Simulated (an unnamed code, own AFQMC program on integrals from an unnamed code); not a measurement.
# GaNS (singlet): quantum Monte Carlo beside coupled cluster at distance Ga1–N3 = 1.510 Å, cc-pVDZ

How near does AFQMC come to the top of the ladder for GaNS (singlet)?

Computed with the unnamed code, Gaussian basis, and an in-house AFQMC program on its integrals; all values are calculated. Level: cc-pVDZ, frozen cores.

The runs, in order: PBE (unrestricted); r2SCAN (unrestricted); PBE0 (unrestricted); B3LYP (unrestricted); wB97M-V (unrestricted); B2PLYP (unrestricted); CCSD(T) on RHF; CCSDT(Q) on RHF; Free-projection AFQMC, CISD trial on RHF; UHF; CCSD(T) on UHF; CCSDT(Q) on UHF; Phaseless AFQMC, CISD trial on UHF.

8 further runs of the same task are left out: 8 that didn't finish. Runs told in other sessions of the task aren't counted.

**1. The system**

The geometry derives from a PBE0/def2-TZVP stationary point (not a proven minimum). One bond is set to the value named and the two fragments are kept rigid. No spin-orbit coupling is included. The filled d shell of Ga may be among the frozen orbitals whatever the setting's name suggests.

3 atoms, charge 0, spin multiplicity 1.

Atoms are counted from 1 here; the program's logs count them from 0.

Bond lengths: Ga1–N3 1.510 Å, S2–N3 1.526 Å. Angles: Ga1–N3–S2 180.0°.

**2. PBE (unrestricted)**

The input, in.yaml:

```yaml
crystal:
  periodic: [false, false, false]
  atoms:
    - {symbol: Ga, position_ang: [0.000000, 0.000000, 1.515433]}
    - {symbol: S, position_ang: [0.000000, 0.000000, -1.520867]}
    - {symbol: N, position_ang: [0.000000, 0.000000, 0.005433]}
basis:
  gaussian: {orbitals: cc-pVDZ}
magnetization: {spin_polarized: true, initial_magnetization: 0}
hamiltonian: {xc: {name: PBE}}
output: {orbitals: {seedname: orbitals}}
```

Command:

```sh
> dft run in.yaml --threads 1 --pin off --events-out ev --progress --plain --max-ram 1382MiB
```

The log of the run:

```text
Functional definition: PBE
  name "PBE"
  cite "Perdew, Burke & Ernzerhof, Phys. Rev. Lett. 77, 3865 (1996) doi:10.1103/PhysRevLett.77.3865"
  parent pbe
  parameter kappa = 0.804
  parameter beta = 0.06672455060314922
  exchange = pbe_x(kappa = kappa, mu = beta*pi^2/3)
  correlation = pbe_c(beta = beta)
659 factors; integrals over basis functions are off by at most 9.2e-4 eV
mean field evaluation 1: about -64672.3620 eV, gradient 5.2e1 eV
mean field evaluation 2: about -64604.0836 eV, gradient 1.1e2 eV
mean field evaluation 4: about -64650.9738 eV, gradient 6.0e1 eV
mean field evaluation 8: about -64683.9177 eV, gradient 1.2e-3 eV
mean field evaluation 16: about -64683.9007 eV, gradient 1.4e0 eV
mean field evaluation 32: about -64683.9716 eV, gradient 1.8e0 eV
mean field evaluation 64: about -64683.2481 eV, gradient 4.3e0 eV
mean field evaluation 96: about -64679.0225 eV, gradient 9.2e0 eV
mean field evaluation 128: about -64680.3325 eV, gradient 2.6e0 eV
mean field evaluation 160: about -64683.5604 eV, gradient 5.3e-2 eV
mean field -64684.67474495 eV, -2377.1179520298 hartree, gradient 1.7e-5 eV, S^2 1.002738; 14 other end points of the search recorded, 0 dependent functions left out
reference -64684.67477531 eV, -2377.1179531454 hartree; 27, 27 occupied and 32, 32 virtual orbitals, 659 factors
Total energy: -64684.67477531 eV, -2377.1179531454 hartree
```

Wall time 34 s (1 thread of Arm Neoverse N1, shared host).

From the report: ⟨S²⟩ of the determinant 1.003 (pure singlet: 0.00). The determinant of PBE (⟨S²⟩ 1.00) is far from a pure spin state, so its energy mixes those of several spin states; that is harmless only where they are near-degenerate.

**3. r2SCAN (unrestricted)**

Changes to in.yaml since step 2:

```diff
@@ -9,3 +9,2 @@
 magnetization: {spin_polarized: true, initial_magnetization: 0}
-hamiltonian: {xc: {name: PBE}}
-output: {orbitals: {seedname: orbitals}}
+hamiltonian: {xc: {name: r2SCAN}}
```

The command is unchanged.

The log of the run:

```text
Functional definition: r2SCAN
  name "r2SCAN"
  cite "Furness, Kaplan, Ning, Perdew & Sun, J. Phys. Chem. Lett. 11, 8208 (2020) doi:10.1021/acs.jpclett.0c02405"
  cite "Furness, Kaplan, Ning, Perdew & Sun, J. Phys. Chem. Lett. 11, 9248 (2020) doi:10.1021/acs.jpclett.0c03077"
  parent r2scan
  parameter k0 = 0.174
  parameter k1 = 0.065
  parameter a1 = 4.9479
  exchange = r2scan_x(k0 = k0, k1 = k1, a1 = a1)
  correlation = r2scan_c
659 factors; integrals over basis functions are off by at most 9.2e-4 eV
mean field evaluation 1: about -64686.6169 eV, gradient 4.7e1 eV
mean field evaluation 2: about -64634.9953 eV, gradient 9.8e1 eV
mean field evaluation 4: about -64676.1364 eV, gradient 4.8e1 eV
mean field evaluation 8: about -64696.0843 eV, gradient 1.6e-4 eV
mean field evaluation 16: about -64696.7871 eV, gradient 1.1e0 eV
mean field evaluation 32: about -64695.8949 eV, gradient 4.1e0 eV
mean field evaluation 64: about -64696.9456 eV, gradient 1.2e-5 eV
mean field evaluation 96: about -64696.9456 eV, gradient 6.9e-6 eV
mean field evaluation 128: about -64693.9218 eV, gradient 1.4e1 eV
mean field evaluation 160: about -64695.9261 eV, gradient 4.8e-2 eV
mean field -64696.94562829 eV, -2377.5688986748 hartree, gradient 1.2e-5 eV, S^2 1.005345; 14 other end points of the search recorded, 0 dependent functions left out
reference -64696.94563923 eV, -2377.5688990769 hartree; 27, 27 occupied and 32, 32 virtual orbitals, 659 factors
Total energy: -64696.94563923 eV, -2377.5688990769 hartree
```

Wall time 90 s (1 thread of Arm Neoverse N1, shared host).

From the report: ⟨S²⟩ of the determinant 1.005 (pure singlet: 0.00). The determinant of r2SCAN (⟨S²⟩ 1.01) is far from a pure spin state, so its energy mixes those of several spin states; that is harmless only where they are near-degenerate.

**4. PBE0 (unrestricted)**

Changes to in.yaml since step 3:

```diff
@@ -9,2 +9,3 @@
 magnetization: {spin_polarized: true, initial_magnetization: 0}
-hamiltonian: {xc: {name: r2SCAN}}
+hamiltonian: {xc: {name: PBE0}}
+output: {orbitals: {seedname: orbitals}}
```

Same command.

The log of the run:

```text
Functional definition: PBE0
  name "PBE0"
  cite "Adamo & Barone, J. Chem. Phys. 110, 6158 (1999) doi:10.1063/1.478522"
  cite "Perdew, Burke & Ernzerhof, Phys. Rev. Lett. 77, 3865 (1996) doi:10.1103/PhysRevLett.77.3865"
  parent pbe
  parameter a = 0.25
  parameter kappa = 0.804
  parameter beta = 0.06672455060314922
  exchange = (1 - a)*pbe_x(kappa = kappa, mu = beta*pi^2/3) + a*exact_x
  correlation = pbe_c(beta = beta)
659 factors; integrals over basis functions are off by at most 9.2e-4 eV
mean field evaluation 1: about -64678.5533 eV, gradient 4.1e1 eV
mean field evaluation 2: about -64649.3875 eV, gradient 8.1e1 eV
mean field evaluation 4: about -64685.5195 eV, gradient 1.4e0 eV
mean field evaluation 8: about -64685.6027 eV, gradient 3.7e-2 eV
mean field evaluation 16: about -64685.7407 eV, gradient 9.3e-1 eV
mean field evaluation 32: about -64685.6475 eV, gradient 2.4e-1 eV
mean field evaluation 64: about -64685.6027 eV, gradient 2.0e-5 eV
mean field evaluation 96: about -64686.4273 eV, gradient 8.6e-6 eV
mean field -64686.42729507 eV, -2377.1823570585 hartree, gradient 2.3e-5 eV, S^2 1.005656; 11 other end points of the search recorded, 0 dependent functions left out
reference -64686.42731786 eV, -2377.1823578963 hartree; 27, 27 occupied and 32, 32 virtual orbitals, 659 factors
Total energy: -64686.42731786 eV, -2377.1823578963 hartree
```

Run time: 35 s. Hardware: 1 thread of Arm Neoverse N1, shared host.

From the report: ⟨S²⟩ of the determinant 1.006 (pure singlet: 0.00). The determinant of PBE0 (⟨S²⟩ 1.01) is far from a pure spin state, so its energy mixes those of several spin states; that is harmless only where they are near-degenerate.

**5. B3LYP (unrestricted)**

Changes to in.yaml since step 4:

```diff
@@ -9,3 +9,2 @@
 magnetization: {spin_polarized: true, initial_magnetization: 0}
-hamiltonian: {xc: {name: PBE0}}
-output: {orbitals: {seedname: orbitals}}
+hamiltonian: {xc: {name: B3LYP}}
```

The command is unchanged.

The log of the run:

```text
Functional definition: B3LYP
  name "B3LYP"
  cite "Stephens, Devlin, Chabalowski & Frisch, J. Phys. Chem. 98, 11623 (1994) doi:10.1021/j100096a001"
  cite "Becke, Phys. Rev. A 38, 3098 (1988) doi:10.1103/PhysRevA.38.3098"
  cite "Lee, Yang & Parr, Phys. Rev. B 37, 785 (1988) doi:10.1103/PhysRevB.37.785"
  cite "Vosko, Wilk & Nusair, Can. J. Phys. 58, 1200 (1980) doi:10.1139/p80-159"
  parameter a0 = 0.2
  parameter ax = 0.72
  parameter ac = 0.81
  exchange = (1 - a0 - ax)*slater_x + ax*b88_x + a0*exact_x
  correlation = (1 - ac)*vwn_rpa_c + ac*lyp_c
659 factors; integrals over basis functions are off by at most 9.2e-4 eV
mean field evaluation 1: about -64691.2415 eV, gradient 4.5e1 eV
mean field evaluation 2: about -64650.6614 eV, gradient 9.1e1 eV
mean field evaluation 4: about -64699.7740 eV, gradient 1.6e0 eV
mean field evaluation 8: about -64699.8438 eV, gradient 1.9e-1 eV
mean field evaluation 16: about -64699.8441 eV, gradient 6.9e-5 eV
mean field evaluation 32: about -64699.8732 eV, gradient 6.0e-2 eV
mean field evaluation 64: about -64697.4623 eV, gradient 1.4e1 eV
mean field evaluation 96: about -64698.9411 eV, gradient 5.3e0 eV
mean field evaluation 128: about -64695.6668 eV, gradient 2.1e0 eV
mean field -64700.60241542 eV, -2377.7032831232 hartree, gradient 1.8e-5 eV, S^2 1.004562; 13 other end points of the search recorded, 0 dependent functions left out
reference -64700.60261495 eV, -2377.7032904557 hartree; 27, 27 occupied and 32, 32 virtual orbitals, 659 factors
Total energy: -64700.60261495 eV, -2377.7032904557 hartree
```

Run time: 43 s. Hardware: 1 thread of Arm Neoverse N1, shared host.

From the report: ⟨S²⟩ of the determinant 1.005 (pure singlet: 0.00). The determinant of B3LYP (⟨S²⟩ 1.00) is far from a pure spin state, so its energy mixes those of several spin states; that is harmless only where they are near-degenerate.

**6. wB97M-V (unrestricted)**

Changes to in.yaml since step 5:

```diff
@@ -9,2 +9,3 @@
 magnetization: {spin_polarized: true, initial_magnetization: 0}
-hamiltonian: {xc: {name: B3LYP}}
+hamiltonian: {xc: {name: wB97M-V}}
+output: {orbitals: {seedname: orbitals}}
```

Same command.

The log of the run:

```text
Functional definition: wB97M-V
  name "wB97M-V"
  cite "Mardirossian & Head-Gordon, J. Chem. Phys. 144, 214110 (2016) doi:10.1063/1.4952647"
  cite "Becke, J. Chem. Phys. 107, 8554 (1997) doi:10.1063/1.475007"
  cite "Vydrov & Van Voorhis, J. Chem. Phys. 133, 244103 (2010) doi:10.1063/1.3521275"
  # Of w^i u^j: cxij and so on, Table III.
  parameter omega = 0.3/bohr
  parameter cx = 0.15
  parameter cx01 = 1.007
  parameter cx10 = 0.259
  parameter css00 = 0.443
  parameter css04 = -1.437
  parameter css10 = -4.535
  parameter css20 = -3.390
  parameter css43 = 4.278
  parameter cos00 = 1.000
  parameter cos10 = 1.358
  parameter cos20 = 2.924
  parameter cos21 = -8.812
  parameter cos60 = -1.390
  parameter cos61 = 9.142
  parameter b = 6.0
  parameter c = 0.01
  gx(w, u) = 1 - cx + cx01*u + cx10*w
  gss(w, u) = css00 + css04*u^4 + css10*w + css20*w^2 + css43*w^4*u^3
  gos(w, u) = cos00 + cos10*w + (cos20 + cos21*u)*w^2 + (cos60 + cos61*u)*w^6
  exchange = spin_sum(e_x_unif_sr(omega)*gx(b97_w, b97_u_x)) + cx*exact_x_sr(omega) + exact_x_lr(omega)
  correlation = spin_sum(e_c_pw_mod_same_spin*gss(b97_w, b97_u_same))
      + integral(e_c_pw_mod_opposite_spin*gos(b97_w_opposite, b97_u_opposite)) + vv10(b, c)
659 factors; integrals over basis functions are off by at most 9.2e-4 eV
160 factors; integrals over basis functions are off by at most 7.3e-6 eV
mean field evaluation 1: about -64690.6111 eV, gradient 3.1e1 eV
mean field evaluation 2: about -64686.6334 eV, gradient 4.3e1 eV
mean field evaluation 4: about -64694.4271 eV, gradient 5.8e-1 eV
mean field evaluation 8: about -64694.4754 eV, gradient 1.3e-2 eV
mean field evaluation 16: about -64694.4754 eV, gradient 3.4e-5 eV
mean field evaluation 32: about -64694.9968 eV, gradient 2.0e-1 eV
mean field -64695.04520800 eV, -2377.4990595173 hartree, gradient 6.2e-5 eV, S^2 1.002923; 5 other end points of the search recorded, 0 dependent functions left out
reference -64695.04524172 eV, -2377.4990607567 hartree; 27, 27 occupied and 32, 32 virtual orbitals, 659 factors
Total energy: -64695.04524172 eV, -2377.4990607567 hartree
```

Wall time 71 s (1 thread of Arm Neoverse N1, shared host); peak memory 0.28 GiB.

From the report: ⟨S²⟩ of the determinant 1.003 (pure singlet: 0.00). The determinant of wB97M-V (⟨S²⟩ 1.00) is far from a pure spin state, so its energy mixes those of several spin states; that is harmless only where they are near-degenerate.

**7. B2PLYP (unrestricted)**

Changes to in.yaml since step 6:

```diff
@@ -9,3 +9,3 @@
 magnetization: {spin_polarized: true, initial_magnetization: 0}
-hamiltonian: {xc: {name: wB97M-V}}
-output: {orbitals: {seedname: orbitals}}
+hamiltonian: {xc: {name: B2PLYP}}
+correlation: {electrons: outside_noble_gas}
```

Launched as before.

The log of the run:

```text
Functional definition: B2PLYP
  name "B2PLYP"
  cite "Grimme, J. Chem. Phys. 124, 034108 (2006) doi:10.1063/1.2148954"
  cite "Becke, Phys. Rev. A 38, 3098 (1988) doi:10.1103/PhysRevA.38.3098"
  cite "Lee, Yang & Parr, Phys. Rev. B 37, 785 (1988) doi:10.1103/PhysRevB.37.785"
  parameter a = 0.53
  parameter c = 0.27
  exchange = (1 - a)*b88_x + a*exact_x
  correlation = (1 - c)*lyp_c + c*(mp2_os + mp2_ss)
659 factors; integrals over basis functions are off by at most 9.2e-4 eV
mean field evaluation 1: about -64674.0952 eV, gradient 3.2e1 eV
mean field evaluation 2: about -64674.2411 eV, gradient 3.2e1 eV
mean field evaluation 4: about -64678.4486 eV, gradient 2.9e0 eV
mean field evaluation 8: about -64678.5113 eV, gradient 1.9e-1 eV
mean field evaluation 16: about -64678.5116 eV, gradient 1.8e-5 eV
mean field evaluation 32: about -64679.3837 eV, gradient 6.4e-1 eV
mean field evaluation 64: about -64679.3897 eV, gradient 3.1e-5 eV
mean field -64679.38973042 eV, -2376.9237313279 hartree, gradient 3.0e-6 eV, S^2 1.010955; 6 other end points of the search recorded, 0 dependent functions left out
20 core orbitals not correlated, not the lowest: weight in the atoms' cores, before any rotation towards them, 0.640 or more for the frozen orbitals, at most 0.269 for the correlated occupied ones
reference -64679.38985719 eV, -2376.9237359866 hartree; 7, 7 occupied and 32, 32 virtual orbitals, 659 factors
second order -10.74662554 eV of doubles, -0.00000000 eV of singles
Total energy: -64682.29144608 eV, -2377.0303674117 hartree
```

It took 24 s on 1 thread of Arm Neoverse N1, shared host.

From the report: ⟨S²⟩ of the determinant 1.011 (pure singlet: 0.00). The determinant of B2PLYP (⟨S²⟩ 1.01) is far from a pure spin state, so its energy mixes those of several spin states; that is harmless only where they are near-degenerate.

**8. CCSD(T) on RHF**

Changes to in.yaml since step 7:

```diff
@@ -8,4 +8,3 @@
   gaussian: {orbitals: cc-pVDZ}
-magnetization: {spin_polarized: true, initial_magnetization: 0}
-hamiltonian: {xc: {name: B2PLYP}}
-correlation: {electrons: outside_noble_gas}
+magnetization: {spin_polarized: false}
+correlation: {method: ccsd_t, electrons: outside_noble_gas, hamiltonian_folder: ham}
```

The command is unchanged.

The log of the run:

```text
Functional definition: HF
  name "HF"
  cite "Fock, Z. Phys. 61, 126 (1930) doi:10.1007/BF01340294"
  parent pbe
  exchange = exact_x
  correlation = 0
659 factors; integrals over basis functions are off by at most 9.2e-4 eV
mean field evaluation 1: about -64625.9394 eV, gradient 2.7e1 eV
mean field evaluation 2: about -64626.1967 eV, gradient 2.7e1 eV
mean field evaluation 4: about -64627.8716 eV, gradient 2.7e0 eV
mean field evaluation 8: about -64627.9193 eV, gradient 2.7e-1 eV
mean field evaluation 16: about -64627.9201 eV, gradient 1.9e-6 eV
mean field evaluation 32: about -64622.3567 eV, gradient 6.1e-2 eV
mean field evaluation 64: about -64622.3567 eV, gradient 6.2e-2 eV
mean field evaluation 96: about -64622.3568 eV, gradient 2.6e-3 eV
mean field evaluation 128: about -64622.3568 eV, gradient 2.1e-3 eV
mean field -64627.92012094 eV, -2375.0322580668 hartree, gradient 1.8e-6 eV, S^2 0.000000; 4 other end points of the search recorded, 0 dependent functions left out; unrestricted orbitals would lower it
mean field evaluation 160: about -64627.9581 eV, gradient 8.1e0 eV
determinant -64627.92012094 eV, -2375.0322580668 hartree, with singles and doubles -64637.52870352 eV, -2375.3853669640 hartree
determinant -64622.35677729 eV, -2374.8278089586 hartree, with singles and doubles -64633.02233665 eV, -2375.2197610359 hartree
unrestricted determinant -64629.00296707 eV, -2375.0720519283 hartree, S^2 1.0250
20 core orbitals not correlated, not the lowest: weight in the atoms' cores, before any rotation towards them, 0.499 or more for the frozen orbitals, at most 0.448 for the correlated occupied ones
reference -64627.92012094 eV, -2375.0322580668 hartree; 7, 7 occupied and 32, 32 virtual orbitals, 659 factors
second order -8.93998424 eV of doubles, -0.00000000 eV of singles
cycle   1  -9.60772316 eV  change    8.6e-4 eV  update   2.4e-3
cycle   2  -9.60900431 eV  change   -1.3e-3 eV  update   1.9e-3
cycle   3  -9.60744599 eV  change    1.6e-3 eV  update   8.8e-4
cycle   4  -9.60827092 eV  change   -8.2e-4 eV  update   3.8e-4
cycle   5  -9.60891987 eV  change   -6.5e-4 eV  update   9.9e-5
cycle   6  -9.60900425 eV  change   -8.4e-5 eV  update   3.5e-5
cycle   7  -9.60896785 eV  change    3.6e-5 eV  update   1.4e-5
cycle   8  -9.60896484 eV  change    3.0e-6 eV  update   3.8e-6
perturbative correction -0.40169502 eV, -0.0147620198 hartree
Total energy: -64637.93078080 eV, -2375.4001430312 hartree
```

Run time: 7.5 s. Hardware: 1 thread of Arm Neoverse N1, shared host.

From the report: correlation -10.0107 eV; T1 0.019; largest double amplitude 0.13.

This run also writes the integrals to the folder ham.

**9. CCSDT(Q) on RHF**

Changes to in.yaml since step 8:

```diff
@@ -9,2 +9,2 @@
 magnetization: {spin_polarized: false}
-correlation: {method: ccsd_t, electrons: outside_noble_gas, hamiltonian_folder: ham}
+correlation: {method: ccsdt_q, electrons: outside_noble_gas}
```

The command is unchanged.

The log of the run:

```text
Functional definition: HF
  name "HF"
  cite "Fock, Z. Phys. 61, 126 (1930) doi:10.1007/BF01340294"
  parent pbe
  exchange = exact_x
  correlation = 0
1141 factors; integrals over basis functions are off by at most 1.3e-7 eV
mean field evaluation 1: about -64625.9301 eV, gradient 2.7e1 eV
mean field evaluation 2: about -64626.1954 eV, gradient 2.7e1 eV
mean field evaluation 4: about -64627.8718 eV, gradient 2.7e0 eV
mean field evaluation 8: about -64627.9194 eV, gradient 2.7e-1 eV
mean field evaluation 16: about -64627.9202 eV, gradient 1.8e-6 eV
mean field evaluation 32: about -64622.3569 eV, gradient 6.2e-2 eV
mean field evaluation 64: about -64627.8994 eV, gradient 8.3e-2 eV
mean field evaluation 96: about -64610.9951 eV, gradient 1.9e1 eV
mean field evaluation 128: about -64627.9154 eV, gradient 6.8e-1 eV
mean field evaluation 160: about -64622.3569 eV, gradient 1.3e-3 eV
mean field -64627.92022328 eV, -2375.0322618277 hartree, gradient 1.7e-6 eV, S^2 0.000000; 5 other end points of the search recorded, 0 dependent functions left out; unrestricted orbitals would lower it
mean field evaluation 192: about -64628.9839 eV, gradient 3.8e-2 eV
determinant -64627.92022328 eV, -2375.0322618277 hartree, with singles and doubles -64637.52883205 eV, -2375.3853716871 hartree
determinant -64622.35693625 eV, -2374.8278148003 hartree, with singles and doubles -64633.02251141 eV, -2375.2197674583 hartree
unrestricted determinant -64629.00309583 eV, -2375.0720566599 hartree, S^2 1.0250
20 core orbitals not correlated, not the lowest: weight in the atoms' cores, before any rotation towards them, 0.499 or more for the frozen orbitals, at most 0.448 for the correlated occupied ones
reference -64627.92022328 eV, -2375.0322618277 hartree; 7, 7 occupied and 32, 32 virtual orbitals, 1141 factors
second order -8.94002568 eV of doubles, -0.00000000 eV of singles
cycle   1  -9.10448648 eV  change   -1.6e-1 eV  update   1.2e-1
cycle   2  -9.70319078 eV  change   -6.0e-1 eV  update   6.0e-2
cycle   3  -10.03247932 eV  change   -3.3e-1 eV  update   3.2e-2
cycle   4  -10.00264933 eV  change    3.0e-2 eV  update   1.4e-2
cycle   5  -10.00546899 eV  change   -2.8e-3 eV  update   1.2e-2
cycle   6  -10.02053871 eV  change   -1.5e-2 eV  update   9.4e-3
cycle   7  -10.02634794 eV  change   -5.8e-3 eV  update   8.9e-3
cycle   8  -10.03024054 eV  change   -3.9e-3 eV  update   8.4e-3
cycle   9  -10.05613629 eV  change   -2.6e-2 eV  update   7.4e-3
cycle  10  -10.08027040 eV  change   -2.4e-2 eV  update   4.8e-3
cycle  11  -10.08216071 eV  change   -1.9e-3 eV  update   2.9e-3
cycle  12  -10.08831084 eV  change   -6.2e-3 eV  update   1.6e-3
cycle  13  -10.09137720 eV  change   -3.1e-3 eV  update   8.9e-4
cycle  14  -10.09073532 eV  change    6.4e-4 eV  update   4.0e-4
cycle  15  -10.09140030 eV  change   -6.6e-4 eV  update   1.7e-4
cycle  16  -10.09143556 eV  change   -3.5e-5 eV  update   8.7e-5
cycle  17  -10.09132386 eV  change    1.1e-4 eV  update   4.8e-5
cycle  18  -10.09137361 eV  change   -5.0e-5 eV  update   2.0e-5
cycle  19  -10.09136398 eV  change    9.6e-6 eV  update   1.2e-5
cycle  20  -10.09137447 eV  change   -1.0e-5 eV  update   5.3e-6
cycle  21  -10.09137706 eV  change   -2.6e-6 eV  update   2.3e-6
cycle  22  -10.09137904 eV  change   -2.0e-6 eV  update   1.4e-6
cycle  23  -10.09137824 eV  change    8.0e-7 eV  update   8.1e-7
cycle  24  -10.09137816 eV  change    8.4e-8 eV  update   4.1e-7
perturbative correction -0.12220550 eV, -0.0044909693 hartree
Total energy: -64638.13380694 eV, -2375.4076041042 hartree
```

Run time: 34 s. Hardware: 1 thread of Arm Neoverse N1, shared host; peak memory 0.27 GiB.

From the report: correlation -10.2136 eV; T1 0.019; largest double amplitude 0.46.

**10. Free-projection AFQMC, CISD trial on RHF (settings varied)**

It reads the integrals that the CCSD(T) run on this determinant wrote.

Command:

```sh
> afqmc ham --method free --trial cisd --walkers 20 --time-step 0.05 --max-blocks 30 --target-error 0.0009 --factor-cut 1e-05 --seed 1308 --times 0,2,5,8,12 --taylor-order 4
```

The log of the run:

```text
orbitals 39  electrons 7 7  factors 314 of 659
reference energy -2375.03225807 Eh
CCSD correlation -0.35312257 Eh in 12 cycles, weight of the determinant in the CISD state 0.8224
repeat  energy at the last time / Eh  error
    10  -2375.386241  0.021242
    20  -2375.390496  0.012042
    30  -2375.381866  0.012435
time / (1/Eh)  energy / Eh  error  mean overlap
  0.00  -2375.385644  0.002383  1.2163
  2.00  -2375.401945  0.003240  1.1198
  5.00  -2375.399989  0.003965  1.1020
  8.00  -2375.409438  0.011480  0.8662
 12.00  -2375.381866  0.012435  1.4065
energy -2375.381866 +/- 0.012435 Eh
```

Energy -64637.4334 ± 0.3384 eV. The run doesn't count as converged. Caveats: remainder of the start not in the error; phase noise grows fast; error above the target.

(Continued in part 2 of 2.)
